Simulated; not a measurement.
# SrGaSnH: a listed cell, distorted in several ways

How do energy, forces, pressure and gap of SrGaSnH change under moves of single atoms, further strains and shifts, distortions that keep the symmetry? Each case is one self-consistent run.

Computed with an electronic-structure code (DFT PBE, scalar-relativistic, plane waves, PAW, unless a step's input says otherwise).

1 further run of the same task is left out (set aside as unsound or not needed).

## Step 1: The system as given

The structure is trigonal, space group P3m1 (No. 156). Conventional cell: a = 4.483 Å, b = 4.483 Å, c = 5.191 Å, α = 90.00°, β = 90.00°, γ = 120.00°. Sr (site symmetry 3m) is surrounded by 3 H at 2.61 Å. Around Ga (site symmetry 3m) lie 1 H at 1.74 Å. Around Sn (site symmetry 3m) lie 3 Ga at 2.70 Å. Around H (site symmetry 3m) lie 1 Ga at 1.74 Å.

As a file:

```cif
data_structure
_symmetry_space_group_name_H-M 'P 1'
_symmetry_Int_Tables_number 1
_cell_length_a 4.4829
_cell_length_b 4.4829
_cell_length_c 5.1912
_cell_angle_alpha 90.000
_cell_angle_beta 90.000
_cell_angle_gamma 120.000
_cell_volume 90.35
loop_
_atom_site_label
_atom_site_type_symbol
_atom_site_fract_x
_atom_site_fract_y
_atom_site_fract_z
_atom_site_occupancy
Sr1 Sr 0.00000 0.00000 0.00000 1
Ga1 Ga 0.66667 0.33333 0.60060 1
Sn1 Sn 0.33333 0.66667 0.45210 1
H1 H 0.66667 0.33333 0.93660 1
```

The structure comes from the Crystallography Open Database.

## Step 2: A distortion that keeps the symmetry

The change: strain xx, yy, zz, yz, xz, xy = +4.8, +4.8, -4.2, +0.0, +0.0, +0.0 %; atoms moved by 0.03 Å root mean square, at most 0.05 Å.

Contents of input.yaml:

```yaml
crystal:
  lattice:
    - [4.6972295894, 0.0, 0.0]
    - [-2.3486147946, 4.0679201517, 0.0]
    - [0.0, 0.0, 4.972183272]
  atoms:
    - { symbol: Sr, position: [0.0, 0.0, 0.0004873322] }
    - { symbol: Ga, position: [0.6666666667, 0.3333333333, 0.5917088549] }
    - { symbol: Sn, position: [0.3333333333, 0.6666666667, 0.4532208461] }
    - { symbol: H, position: [0.6666666667, 0.3333333333, 0.9438829669] }
basis:
  ecutwfc: 420
kpoints:
  mp_grid: { grid: [9, 9, 8] }
hamiltonian:
  xc: pbe
scf:
  occupations: { method: gaussian, width: 0.05 }
output:
  forces: true
  stress: true
  eigenvalues: true
```

On the command line:

```sh
dft run input.yaml --threads 1 --pin off --max-ram 1331MiB --backend cpu --events-out ev --progress --plain --runs-dir out
```

The program printed:

```text
Warning: RAYON_NUM_THREADS=1 ignored (pool sized by the plan → 1); use --threads N
Engine: dft, x86_64-unknown-linux-gnu
Pseudopotentials: kind: paw
Pseudopotential: Sr, paw, valence charge 10, recommended cutoff 420 eV (normal), Sr.paw
Pseudopotential: Ga, paw, valence charge 13, recommended cutoff 420 eV (normal), Ga.paw
Pseudopotential: Sn, paw, valence charge 14, recommended cutoff 420 eV (normal), Sn.paw
Pseudopotential: H, paw, valence charge 1, recommended cutoff 420 eV (normal), H.paw
Functional definition: PBE
  parameter kappa = 0.804
  parameter beta = 0.06672455060314922
  exchange = pbe_x(kappa = kappa, mu = beta*pi^2/3)
  correlation = pbe_c(beta = beta)
Crystal: 4 atoms, lattice volume = 95.008 Å³
Basis set: ecut = 420 eV, 1883 PW (Γ), exchange–correlation on 64×64×72 points (8 copies of the dense FFT grid, shifted against one another)
Bands: 23, of which v1, the nominal top of the filled ones, is band 19 counted from 1 (18 counted from 0)
Symmetry: 6 space group operations
Space group: P3m1 (ITA 156), of the structure as read, at distance tolerance 4.6e-5 Å
k-points: 81 of 648 (time reversal used)
Non-local potential: Sr, projectors of the file, l = 0: 3, l = 1: 2, l = 2: 2
Non-local potential: Ga, projectors of the file, l = 0: 2, l = 1: 2, l = 2: 3, l = 3: 1
Non-local potential: Sn, projectors of the file, l = 0: 2, l = 1: 2, l = 2: 2, l = 3: 2
Non-local potential: H, projectors of the file, l = 0: 2, l = 1: 1
PAW form: soft (Blöchl's): semilocal exchange-correlation on the pseudo side does not see the compensation charge
PAW one-centre angular grid: Sr, 110 points (default); XC on 64 Gauss nodes
PAW one-centre angular grid: Ga, 590 points (default); XC on 64 Gauss nodes
PAW one-centre angular grid: Sn, 590 points (default); XC on 64 Gauss nodes
PAW one-centre angular grid: H, 110 points (default); XC on 64 Gauss nodes
Initial density: superposition of atomic densities (neutral atoms: chi_scale 0, normalization atom), corrected by the library's trained network
Initial wavefunctions: pseudopotential atomic-orbital guess
Functional: x = pbe(κ = 0.804, μ = 0.2195149727645171), c = pbe(β = 0.06672455060314922)
SCF iter   1: F=—  HF=-13369.009277 eV  |F-HF|=—  |Δ(HF+E_count)|=         —  Δρ=1.63e-3  dr2=3.47e-3  ethr=1.77e-3  ⟨swp⟩=7.7  Hψ=10535  notcnv=0
preconditioner: auto → Resta (q_TF=auto, 2.342 Å⁻¹)  ε∞=2.9  [insulator: Δε(μ)=0.327 eV  Ē_g=16.493 eV  σ=0.050 eV  W_gap=0.53  n_scr=20 (ndim 8)  ℏωp=22.9 eV  f_vac=0.000  D(μ)=0.09/eV (n_scr^D=0)  ε∞_Penn≈2.9]
SCF iter   2: F=—  HF=-13369.008992 eV  |F-HF|=—  |Δ(HF+E_count)|=   2.85e-4  Δρ=8.57e-4  dr2=1.31e-3  ethr=9.12e-6  ⟨swp⟩=3.1  Hψ=4521  notcnv=0
preconditioner: auto → Kerker (q_TF=auto, 2.342 Å⁻¹)  [metal: Δε(μ)=0.043 eV  Ē_g=16.495 eV  σ=0.050 eV  W_gap=0.44  n_scr=20 (ndim 8)  ℏωp=22.9 eV  f_vac=0.000  D(μ)=0.08/eV (n_scr^D=0)]
SCF iter   3: F=—  HF=-13369.008996 eV  |F-HF|=—  |Δ(HF+E_count)|=   4.22e-6  Δρ=4.10e-4  dr2=1.32e-4  ethr=3.44e-6  ⟨swp⟩=2.0  Hψ=2674  notcnv=0
SCF iter   4: F=—  HF=-13369.008865 eV  |F-HF|=—  |Δ(HF+E_count)|=   1.31e-4  Δρ=1.36e-4  dr2=2.24e-5  ethr=3.48e-7  ⟨swp⟩=2.0  Hψ=2673  notcnv=0
SCF iter   5: F=—  HF=-13369.008858 eV  |F-HF|=—  |Δ(HF+E_count)|=   6.37e-6  Δρ=6.29e-5  dr2=7.66e-6  ethr=5.90e-8  ⟨swp⟩=2.2  Hψ=3187  notcnv=0
SCF iter   6: F=—  HF=-13369.008859 eV  |F-HF|=—  |Δ(HF+E_count)|=   3.30e-7  Δρ=2.75e-5  dr2=1.87e-6  ethr=2.02e-8  ⟨swp⟩=2.1  Hψ=2111  notcnv=0
SCF iter   7: F=—  HF=-13369.008859 eV  |F-HF|=—  |Δ(HF+E_count)|=   7.75e-8  Δρ=8.27e-6  dr2=1.57e-7  ethr=4.92e-9  ⟨swp⟩=2.0  Hψ=2656  notcnv=0
SCF iter   8: F=-13369.008859 eV  HF=-13369.008859 eV  |F-HF|=3.77e-9  |Δ(HF+E_count)|=   1.26e-8  Δρ=3.08e-6  dr2=1.44e-8  ethr=2.63e-10  ⟨swp⟩=6.1  Hψ=8552  notcnv=0
SCF 1 converged in 8 iterations: F = -13369.008859 eV  dr2 = 1.44e-8
SCF converged after 8 iterations
Free energy (F): -13369.008859 eV
Harris-Foulkes:  -13369.008859 eV  (|F-HF|=3.77e-9)
Internal energy: -13369.008777 eV  (E = F + TS)
E sigma→0 (E₀):  -13369.008818 eV
Entropy (-TS):   -0.000081 eV (-0.020 meV/atom)
Fermi energy:    7.656589 eV
--- Per-component energies (eV) ---
  E_band       = -282.028490
  E_kinetic    = 558.442018
  E_local      = -3948.177474  (includes V_loc(G=0)·N_el)
  E_nonlocal   = 593.928550
  E_hartree    = 1824.056605
  E_xc         = -632.502471
  E_vxc        = -325.961346  (∫ρ·V_xc dr)
  E_paw        = -8820.568322  (= ΣΔE_a)
  E_vpaw       = -808.375216  (= ΣTr[D̂ρ^β])
  E_aug_tail   = -0.001287  (compensation charges beyond the density's cutoff)
  E_ewald      = -2944.186396
  E_smearing   = -0.000081  (= −TS)
  E_closure    = 0.000000  (closes the sum)
  Σ components = -13369.008859   (vs F -13369.008859, Δ=0.00e0)
--- Forces (eV/Å), atoms counted from 1 ---
  atom   1  Sr     0.00000000     0.00000000     0.01706022
  atom   2  Ga    -0.00000000    -0.00000000     0.17782263
  atom   3  Sn     0.00000000     0.00000000    -0.14229849
  atom   4  H     -0.00000000     0.00000000    -0.05258710
  max |Σ_I F_I| component: 2.74e-6 eV/Å
--- Stress (GPa, compression-positive) ---
       -4.272019      -0.000000       0.000000
       -0.000000      -4.272019      -0.000000
        0.000000      -0.000000       0.314508
  P = ⅓ Tr σ = -2.7432 GPa (-27.432 kbar)
--- Band table (eV; the first three rows and the last of 81) ---
  k-point 0: bands = ["-28.1216", "-13.2188", "-13.2188", "-13.1387", "-13.1387", "-13.1182", "-10.1774", "-10.0726", "-10.0726", "-7.1753", "-7.1320", "-7.1320", "-7.1052", "-7.1052", "-1.5753", "3.3115", "6.3762", "6.9914", "6.9914", "8.0016", "10.3884", "10.3884", "10.7876"]
  k-point 1: bands = ["-28.1215", "-13.2188", "-13.2188", "-13.1389", "-13.1389", "-13.1179", "-10.1829", "-10.0721", "-10.0721", "-7.1744", "-7.1322", "-7.1322", "-7.1052", "-7.1052", "-1.5065", "3.0773", "6.4324", "7.0587", "7.0587", "8.1830", "10.0368", "10.0368", "10.8902"]
  k-point 2: bands = ["-28.1212", "-13.2186", "-13.2186", "-13.1394", "-13.1394", "-13.1171", "-10.1959", "-10.0711", "-10.0711", "-7.1721", "-7.1325", "-7.1325", "-7.1051", "-7.1051", "-1.3221", "2.5499", "6.6396", "7.2451", "7.2451", "8.3697", "9.5359", "9.5359", "10.8082"]
  k-point 80: bands = ["-28.1179", "-13.2172", "-13.2165", "-13.1429", "-13.1397", "-13.1117", "-10.1894", "-10.1241", "-10.1186", "-7.1586", "-7.1391", "-7.1223", "-7.1057", "-7.1055", "0.8618", "0.9160", "3.7636", "5.0913", "6.3361", "9.4090", "10.9897", "11.0386", "12.1331"]
```

Wall time 29 s (1 thread of an x86-64 CPU, shared host); peak memory 0.46 GiB.

## Step 3: A distortion that keeps the symmetry

Against the listed cell: strain xx, yy, zz, yz, xz, xy = +0.5, +0.5, +3.5, +0.0, +0.0, +0.0 %; atoms moved by 0.10 Å root mean square, at most 0.14 Å.

Contents of input.yaml:

```yaml
crystal:
  lattice:
    - [4.5058545012, 0.0, 0.0]
    - [-2.2529272505, 3.9021844637, 0.0]
    - [0.0, 0.0, 5.373514944]
  atoms:
    - { symbol: Sr, position: [0.0, 0.0, 0.0083792684] }
    - { symbol: Ga, position: [0.6666666667, 0.3333333333, 0.5788022424] }
    - { symbol: Sn, position: [0.3333333333, 0.6666666667, 0.4382067301] }
    - { symbol: H, position: [0.6666666667, 0.3333333333, 0.9639117591] }
basis:
  ecutwfc: 420
kpoints:
  mp_grid: { grid: [9, 9, 8] }
hamiltonian:
  xc: pbe
scf:
  occupations: { method: gaussian, width: 0.05 }
output:
  forces: true
  stress: true
  eigenvalues: true
```

On the command line:

```sh
dft run input.yaml --threads 1 --pin off --max-ram 1331MiB --backend cpu --events-out ev --progress --plain --runs-dir out
```

The program printed:

```text
Warning: RAYON_NUM_THREADS=1 ignored (pool sized by the plan → 1); use --threads N
[... 11 set-up lines as earlier in the session ...]
Crystal: 4 atoms, lattice volume = 94.481 Å³
Basis set: ecut = 420 eV, 1847 PW (Γ), exchange–correlation on 64×64×72 points (8 copies of the dense FFT grid, shifted against one another)
Bands: 23, of which v1, the nominal top of the filled ones, is band 19 counted from 1 (18 counted from 0)
[... 2 set-up lines as earlier in the session ...]
k-points: 81 of 648 (time reversal used)
[... 12 set-up lines as earlier in the session ...]
SCF iter   1: F=—  HF=-13368.969764 eV  |F-HF|=—  |Δ(HF+E_count)|=         —  Δρ=1.92e-3  dr2=4.91e-3  ethr=1.77e-3  ⟨swp⟩=7.7  Hψ=10436  notcnv=0
preconditioner: auto → Kerker (q_TF=auto, 2.344 Å⁻¹)  [metal: Δε(μ)=0.008 eV  Ē_g=16.458 eV  σ=0.050 eV  W_gap=0.09  n_scr=22 (ndim 8)  ℏωp=22.9 eV  f_vac=0.000  D(μ)=0.14/eV (n_scr^D=0)]
SCF iter   2: F=—  HF=-13368.969257 eV  |F-HF|=—  |Δ(HF+E_count)|=   5.07e-4  Δρ=1.29e-3  dr2=2.37e-3  ethr=1.29e-5  ⟨swp⟩=2.6  Hψ=4334  notcnv=0
SCF iter   3: F=—  HF=-13368.969325 eV  |F-HF|=—  |Δ(HF+E_count)|=   6.79e-5  Δρ=6.81e-4  dr2=5.15e-4  ethr=6.23e-6  ⟨swp⟩=2.0  Hψ=2674  notcnv=0
SCF iter   4: F=—  HF=-13368.969031 eV  |F-HF|=—  |Δ(HF+E_count)|=   2.94e-4  Δρ=2.65e-4  dr2=1.30e-4  ethr=1.36e-6  ⟨swp⟩=2.1  Hψ=2614  notcnv=0
SCF iter   5: F=—  HF=-13368.969025 eV  |F-HF|=—  |Δ(HF+E_count)|=   5.76e-6  Δρ=1.48e-4  dr2=5.24e-5  ethr=3.43e-7  ⟨swp⟩=2.0  Hψ=3322  notcnv=0
SCF iter   6: F=—  HF=-13368.969018 eV  |F-HF|=—  |Δ(HF+E_count)|=   6.83e-6  Δρ=4.92e-5  dr2=8.35e-6  ethr=1.38e-7  ⟨swp⟩=2.9  Hψ=2807  notcnv=0
SCF iter   7: F=—  HF=-13368.969018 eV  |F-HF|=—  |Δ(HF+E_count)|=   9.17e-7  Δρ=1.60e-5  dr2=6.38e-7  ethr=2.20e-8  ⟨swp⟩=2.9  Hψ=2863  notcnv=0
SCF iter   8: F=-13368.969017 eV  HF=-13368.969017 eV  |F-HF|=2.23e-8  |Δ(HF+E_count)|=   9.69e-8  Δρ=5.32e-6  dr2=5.18e-8  ethr=2.63e-10  ⟨swp⟩=4.2  Hψ=8883  notcnv=0
SCF 1 converged in 8 iterations: F = -13368.969017 eV  dr2 = 5.18e-8
SCF converged after 8 iterations
Free energy (F): -13368.969017 eV
Harris-Foulkes:  -13368.969017 eV  (|F-HF|=2.23e-8)
Internal energy: -13368.968839 eV  (E = F + TS)
E sigma→0 (E₀):  -13368.968928 eV
Entropy (-TS):   -0.000178 eV (-0.045 meV/atom)
Fermi energy:    7.958588 eV
--- Per-component energies (eV) ---
  E_band       = -278.948499
  E_kinetic    = 558.955365
  E_local      = -4001.354305  (includes V_loc(G=0)·N_el)
  E_nonlocal   = 593.750487
  E_hartree    = 1851.910187
  E_xc         = -632.885423
  E_vxc        = -326.432824  (∫ρ·V_xc dr)
  E_paw        = -8820.156372  (= ΣΔE_a)
  E_vpaw       = -807.678418  (= ΣTr[D̂ρ^β])
  E_aug_tail   = -0.001255  (compensation charges beyond the density's cutoff)
  E_ewald      = -2919.187524
  E_smearing   = -0.000178  (= −TS)
  E_closure    = -0.000000  (closes the sum)
  Σ components = -13368.969017   (vs F -13368.969017, Δ=0.00e0)
--- Forces (eV/Å), atoms counted from 1 ---
  atom   1  Sr    -0.00000000    -0.00000000    -0.32953409
  atom   2  Ga     0.00000000     0.00000000     0.57042103
  atom   3  Sn     0.00000000     0.00000000     0.37236022
  atom   4  H     -0.00000000    -0.00000000    -0.61317814
  max |Σ_I F_I| component: 6.90e-5 eV/Å
--- Stress (GPa, compression-positive) ---
       -1.011031       0.000000       0.000000
        0.000000      -1.011031      -0.000000
        0.000000      -0.000000      -3.172017
  P = ⅓ Tr σ = -1.7314 GPa (-17.314 kbar)
--- Band table (eV; the first three rows and the last of 81) ---
  k-point 0: bands = ["-28.0100", "-13.1677", "-13.1677", "-13.1026", "-13.1026", "-13.0957", "-10.0844", "-9.9458", "-9.9458", "-7.0685", "-7.0394", "-7.0394", "-7.0075", "-7.0075", "-1.6068", "3.6974", "5.5077", "7.4786", "7.4786", "8.5466", "10.9670", "10.9670", "11.2028"]
  k-point 1: bands = ["-28.0100", "-13.1676", "-13.1676", "-13.1027", "-13.1027", "-13.0955", "-10.0875", "-9.9456", "-9.9456", "-7.0682", "-7.0394", "-7.0394", "-7.0076", "-7.0076", "-1.5544", "3.3565", "5.8538", "7.5320", "7.5320", "8.6132", "10.5733", "10.5733", "11.2423"]
  k-point 2: bands = ["-28.0099", "-13.1676", "-13.1676", "-13.1029", "-13.1029", "-13.0952", "-10.0949", "-9.9451", "-9.9451", "-7.0673", "-7.0395", "-7.0395", "-7.0077", "-7.0077", "-1.4173", "2.7542", "6.4881", "7.6782", "7.6782", "8.7129", "10.0688", "10.0688", "10.8608"]
  k-point 80: bands = ["-28.0041", "-13.1651", "-13.1650", "-13.1060", "-13.1033", "-13.0885", "-10.0737", "-10.0287", "-10.0172", "-7.0494", "-7.0492", "-7.0407", "-7.0117", "-6.9938", "0.8578", "1.3382", "3.8961", "5.0041", "6.4377", "9.4163", "11.1133", "11.4892", "11.6922"]
```

Wall time 34 s (1 thread of an x86-64 CPU, shared host); peak memory 0.46 GiB.

## Step 4: A single atom displaced

What differs from the listed cell: atom 1 (Sr) moved by 0.23 Å.

Contents of input.yaml:

```yaml
crystal:
  lattice:
    - [4.4829020427, 0.0, 0.0]
    - [-2.2414510213, 3.8823070516, 0.0]
    - [0.0, 0.0, 5.1912]
  atoms:
    - { symbol: Sr, position: [0.0371872624, 0.0488910324, 0.0205097087] }
    - { symbol: Ga, position: [0.6666666667, 0.3333333333, 0.6006] }
    - { symbol: Sn, position: [0.3333333333, 0.6666666667, 0.4521] }
    - { symbol: H, position: [0.6666666667, 0.3333333333, 0.9366] }
basis:
  ecutwfc: 420
kpoints:
  mp_grid: { grid: [9, 9, 8] }
hamiltonian:
  xc: pbe
scf:
  occupations: { method: gaussian, width: 0.05 }
output:
  forces: true
  stress: true
  eigenvalues: true
```

On the command line:

```sh
dft run input.yaml --threads 1 --pin off --max-ram 1331MiB --backend cpu --events-out ev --progress --plain --runs-dir out
```

The program printed:

```text
Warning: RAYON_NUM_THREADS=1 ignored (pool sized by the plan → 1); use --threads N
[... 11 set-up lines as earlier in the session ...]
Crystal: 4 atoms, lattice volume = 90.348 Å³
Basis set: ecut = 420 eV, 1811 PW (Γ), exchange–correlation on 60×60×72 points (8 copies of the dense FFT grid, shifted against one another)
Bands: 23, of which v1, the nominal top of the filled ones, is band 19 counted from 1 (18 counted from 0)
Symmetry: 1 space group operations
Space group: P1 (ITA 1), of the structure as read, at distance tolerance 4.5e-5 Å
k-points: 325 of 648 (time reversal used)
[... 12 set-up lines as earlier in the session ...]
SCF iter   1: F=—  HF=-13369.081661 eV  |F-HF|=—  |Δ(HF+E_count)|=         —  Δρ=2.08e-3  dr2=4.87e-3  ethr=1.77e-3  ⟨swp⟩=7.8  Hψ=42269  notcnv=0
preconditioner: auto → Resta (q_TF=auto, 2.362 Å⁻¹)  ε∞=3.0  [insulator: Δε(μ)=0.388 eV  Ē_g=16.588 eV  σ=0.050 eV  W_gap=1.00  n_scr=20 (ndim 8)  ℏωp=23.4 eV  f_vac=0.000  D(μ)=0.00/eV (n_scr^D=0)  ε∞_Penn≈3.0]
SCF iter   2: F=—  HF=-13369.081481 eV  |F-HF|=—  |Δ(HF+E_count)|=   1.80e-4  Δρ=1.32e-3  dr2=1.91e-3  ethr=1.28e-5  ⟨swp⟩=2.1  Hψ=15567  notcnv=0
SCF iter   3: F=—  HF=-13369.081573 eV  |F-HF|=—  |Δ(HF+E_count)|=   9.19e-5  Δρ=5.51e-4  dr2=3.21e-4  ethr=5.02e-6  ⟨swp⟩=2.0  Hψ=11929  notcnv=0
SCF iter   4: F=—  HF=-13369.081482 eV  |F-HF|=—  |Δ(HF+E_count)|=   9.09e-5  Δρ=2.02e-4  dr2=4.72e-5  ethr=8.44e-7  ⟨swp⟩=2.0  Hψ=10503  notcnv=0
SCF iter   5: F=—  HF=-13369.081474 eV  |F-HF|=—  |Δ(HF+E_count)|=   8.28e-6  Δρ=1.06e-4  dr2=1.25e-5  ethr=1.24e-7  ⟨swp⟩=2.0  Hψ=13325  notcnv=0
SCF iter   6: F=—  HF=-13369.081473 eV  |F-HF|=—  |Δ(HF+E_count)|=   7.88e-7  Δρ=1.83e-5  dr2=3.74e-7  ethr=3.29e-8  ⟨swp⟩=2.0  Hψ=12960  notcnv=0
SCF iter   7: F=-13369.081473 eV  HF=-13369.081473 eV  |F-HF|=1.15e-8  |Δ(HF+E_count)|=   3.25e-7  Δρ=5.81e-6  dr2=3.65e-8  ethr=2.63e-10  ⟨swp⟩=7.8  Hψ=37051  notcnv=0
SCF 1 converged in 7 iterations: F = -13369.081473 eV  dr2 = 3.65e-8
SCF converged after 7 iterations
Free energy (F): -13369.081473 eV
Harris-Foulkes:  -13369.081473 eV  (|F-HF|=1.15e-8)
Internal energy: -13369.081473 eV  (E = F + TS)
E sigma→0 (E₀):  -13369.081473 eV
Fermi energy:    8.640831 eV
--- Per-component energies (eV) ---
  E_band       = -260.974849
  E_kinetic    = 561.471356
  E_local      = -3925.291381  (includes V_loc(G=0)·N_el)
  E_nonlocal   = 594.145783
  E_hartree    = 1822.476528
  E_xc         = -633.870684
  E_vxc        = -327.840666  (∫ρ·V_xc dr)
  E_paw        = -8820.647130  (= ΣΔE_a)
  E_vpaw       = -808.422012  (= ΣTr[D̂ρ^β])
  E_aug_tail   = -0.001298  (compensation charges beyond the density's cutoff)
  E_ewald      = -2967.364646
  E_smearing   = -0.000000  (= −TS)
  E_closure    = -0.000000  (closes the sum)
  Σ components = -13369.081473   (vs F -13369.081473, Δ=0.00e0)
--- Forces (eV/Å), atoms counted from 1 ---
  atom   1  Sr    -0.15117442    -0.41430462    -0.27721603
  atom   2  Ga     0.05872926     0.11276600     0.07375485
  atom   3  Sn     0.03086931     0.21718948     0.22145558
  atom   4  H      0.06157359     0.08434277    -0.01799905
  max |Σ_I F_I| component: 6.38e-6 eV/Å
--- Stress (GPa, compression-positive) ---
        0.366903       0.104158      -0.105953
        0.104158       0.522295       0.279093
       -0.105953       0.279093       0.033696
  P = ⅓ Tr σ = 0.3076 GPa (3.076 kbar)
--- Band table (eV; the first three rows and the last of 325) ---
  k-point 0: bands = ["-27.4682", "-12.6348", "-12.6298", "-12.5598", "-12.5526", "-12.5418", "-9.5509", "-9.4268", "-9.4219", "-6.6058", "-6.5497", "-6.5458", "-6.5194", "-6.5187", "-1.3395", "3.5703", "6.3998", "7.8635", "7.8863", "9.1286", "11.1614", "11.3722", "11.8828"]
  k-point 1: bands = ["-27.4682", "-12.6347", "-12.6297", "-12.5600", "-12.5526", "-12.5416", "-9.5556", "-9.4263", "-9.4217", "-6.6052", "-6.5498", "-6.5460", "-6.5193", "-6.5187", "-1.2765", "3.3123", "6.6322", "7.9249", "7.9492", "9.2019", "10.8555", "10.9709", "11.7381"]
  k-point 2: bands = ["-27.4680", "-12.6347", "-12.6296", "-12.5604", "-12.5529", "-12.5411", "-9.5670", "-9.4251", "-9.4212", "-6.6038", "-6.5499", "-6.5464", "-6.5191", "-6.5187", "-1.1094", "2.7749", "7.1295", "8.0927", "8.1191", "9.2981", "10.3818", "10.4433", "11.2697"]
  k-point 324: bands = ["-27.4629", "-12.6327", "-12.6268", "-12.5603", "-12.5561", "-12.5362", "-9.5432", "-9.5322", "-9.4557", "-6.5917", "-6.5577", "-6.5385", "-6.5214", "-6.5156", "0.1518", "2.2050", "4.9793", "6.3008", "7.2105", "9.8159", "10.0323", "10.8833", "11.9980"]
```

Wall time 1.9 min (1 thread of an x86-64 CPU, shared host); peak memory 0.79 GiB.

Sizes of the forces (eV/Å): Sr1 0.52, Ga2 0.15, Sn3 0.31, H4 0.11.

(Part 1 of 2 ends here.)
